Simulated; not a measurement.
**Molecular dynamics of Na3LiP2O7**

Input file:

```yaml
accuracy: low
crystal:
  lattice:
    - [2.83581, -4.713754, 0.0]
    - [2.83581, 4.713754, 0.0]
    - [0.0, 0.0, 12.669644]
  atoms:
    - { symbol: Na, position: [0.44368289, 0.34158034, 0.51569862] }
    - { symbol: Na, position: [0.66300119, 0.63041838, 0.00263475] }
    - { symbol: Na, position: [0.1066099, 0.66990814, 0.6416901] }
    - { symbol: Na, position: [0.748064, 0.08991322, 0.37331279] }
    - { symbol: Na, position: [0.97230925, 0.30527456, 0.12635247] }
    - { symbol: Na, position: [0.35236957, 0.91455059, 0.83893743] }
    - { symbol: Li, position: [0.57238182, 0.49644599, 0.75026531] }
    - { symbol: Li, position: [0.52915832, 0.50781667, 0.2759624] }
    - { symbol: P, position: [0.69290721, 0.03164424, 0.6454561] }
    - { symbol: P, position: [0.06062588, 0.66267269, 0.39492031] }
    - { symbol: P, position: [0.33586824, 0.93507243, 0.17430668] }
    - { symbol: P, position: [0.99129431, 0.28787192, 0.85722656] }
    - { symbol: O, position: [0.53083283, 0.72624571, 0.64130556] }
    - { symbol: O, position: [0.75222057, 0.53860434, 0.3875053] }
    - { symbol: O, position: [0.46736839, 0.26567432, 0.16514001] }
    - { symbol: O, position: [0.30028645, 0.35877038, 0.86804108] }
    - { symbol: O, position: [0.90581092, 0.15097444, 0.55846363] }
    - { symbol: O, position: [0.26502913, 0.84916848, 0.46927741] }
    - { symbol: O, position: [0.14758451, 0.76047659, 0.08345108] }
    - { symbol: O, position: [0.8290354, 0.15967441, 0.95468874] }
    - { symbol: O, position: [0.49647229, 0.15211876, 0.67608792] }
    - { symbol: O, position: [0.14129172, 0.45416009, 0.35163741] }
    - { symbol: O, position: [0.57573217, 0.85354242, 0.19381045] }
    - { symbol: O, position: [0.96861091, 0.53835829, 0.81383667] }
    - { symbol: O, position: [0.83634122, 0.04269541, 0.77010388] }
    - { symbol: O, position: [0.12319102, 0.87784346, 0.27811067] }
basis:
  ecutwfc: 420.0
kpoints:
  mp_grid: { grid: [2, 2, 1] }
hamiltonian:
  xc: pbesol
scf:
  occupations: { method: fermi_dirac, width: 0.05 }
  lower_state_search: "off"
md:
  timestep: 1.5
  n_steps: 180
  ensemble: nvt_nose_hoover
  temperature: 2400.0
  initial_velocities: maxwell_boltzmann
  seed: 81848
  nose_hoover: { tau: 200.0, chain_length: 1 }
```

Launched with:

```bash
$ dft run input.yaml --threads 1 --pin off --max-ram 3072MiB --backend cpu --events-out ev --progress --plain --runs-dir out
```

It goes on from the last frame of an earlier run, with new velocities.

Output, in part (step lines):

```
md step     0: t =     0.00 fs  T =  2400.0 K  F+E_penalty+E_count = -20094.24928920 eV  E_kin = 7.755600 eV  conserved = -20086.49368927 eV  (9 SCF iters)
md step     1: t =     1.50 fs  T =  2447.6 K  F+E_penalty+E_count = -20094.40506191 eV  E_kin = 7.909357 eV  conserved = -20086.49570314 eV  (9 SCF iters)
md step     2: t =     3.00 fs  T =  2428.4 K  F+E_penalty+E_count = -20094.34310103 eV  E_kin = 7.847247 eV  conserved = -20086.49583550 eV  (9 SCF iters)
md step     3: t =     4.50 fs  T =  2345.8 K  F+E_penalty+E_count = -20094.07256761 eV  E_kin = 7.580380 eV  conserved = -20086.49214530 eV  (9 SCF iters)
md step     4: t =     6.00 fs  T =  2221.2 K  F+E_penalty+E_count = -20093.66196118 eV  E_kin = 7.177747 eV  conserved = -20086.48416895 eV  (9 SCF iters)
md step     5: t =     7.50 fs  T =  2092.2 K  F+E_penalty+E_count = -20093.23763831 eV  E_kin = 6.761015 eV  conserved = -20086.47663443 eV  (7 SCF iters)
md step     6: t =     9.00 fs  T =  1992.5 K  F+E_penalty+E_count = -20092.91380824 eV  E_kin = 6.438758 eV  conserved = -20086.47520782 eV  (6 SCF iters)
md step     7: t =    10.50 fs  T =  1930.3 K  F+E_penalty+E_count = -20092.71559817 eV  E_kin = 6.237669 eV  conserved = -20086.47834808 eV  (6 SCF iters)
[... lines left out ...]
md step   180: t =   270.00 fs  T =  1811.2 K  F+E_penalty+E_count = -20089.52785708 eV  E_kin = 5.852851 eV  conserved = -20086.46644672 eV  (9 SCF iters)
```

The steps, from the saved trajectory:

```csv
time (fs),T (K),potential energy less start (eV),conserved less start (meV/atom)
0.0,2400,0.000,0.00
9.0,1992,1.335,0.71
18.0,1845,1.808,0.36
27.0,1637,2.493,0.61
36.0,1786,2.020,0.27
45.0,1658,2.459,0.44
54.0,1624,2.594,0.41
63.0,1755,2.208,0.46
72.0,1958,1.594,0.40
81.0,1661,2.606,0.47
90.0,1485,3.222,0.46
99.0,1653,2.732,0.37
108.0,1575,3.054,0.55
117.0,1581,3.103,0.52
126.0,1385,3.820,0.92
135.0,1727,2.792,0.58
144.0,1889,2.371,0.36
153.0,1529,3.644,0.74
162.0,1603,3.507,0.77
171.0,2096,2.037,0.54
180.0,2363,1.334,0.57
189.0,2268,1.813,0.67
198.0,1911,3.117,0.48
207.0,1332,5.119,1.09
216.0,1938,3.275,0.45
225.0,2057,3.066,0.62
234.0,1630,4.617,1.03
243.0,1924,3.801,0.34
252.0,1724,4.632,0.93
261.0,1969,4.009,0.68
270.0,1811,4.721,1.05
```

All steps were run. The conserved energy stayed within 1.2 meV per atom of its start (net change 1 meV per atom), so the integration is sound. The mean temperature of the second half is 22 % below the set value. A run of 0.27 ps of so small a system gives no equilibrium averages. Limits of this set-up: coarse k mesh, low accuracy level.

Mean squared displacements from the first frame to the last, about the centre of mass: Na 0.67 Å², Li 2.33 Å², P 0.19 Å², O 0.28 Å².

Last frame:

```xyz
26
Lattice="2.8358 -4.7138 0.0000 2.8358 4.7138 0.0000 0.0000 0.0000 12.6696" Properties=species:S:1:pos:R:3
Na 2.708 -0.197 7.055
Na 3.215 -0.558 -0.163
Na 2.399 3.478 7.886
Na 2.559 -3.808 4.835
Na 3.792 -4.139 1.900
Na 3.392 3.027 11.297
Li 1.682 0.217 9.225
Li 3.648 -1.026 2.463
P 2.225 -2.751 8.205
P 2.262 2.865 4.695
P 3.415 2.433 1.871
P 3.356 -3.099 11.068
O 3.714 1.356 7.723
O 3.689 -1.145 4.659
O 1.967 -1.844 1.770
O 1.466 0.497 11.494
O 3.428 -3.239 7.452
O 2.987 3.258 5.952
O 2.260 2.997 0.938
O 2.329 -2.945 12.130
O 2.108 -1.355 8.534
O 2.092 1.351 4.336
O 3.718 1.095 2.349
O 4.169 -1.811 10.683
O 2.757 -3.705 9.651
O 3.101 3.229 3.404
```

Time of the run: 21 min on 1 thread of Arm Neoverse V1 (shared host), peak memory 0.7 GiB.
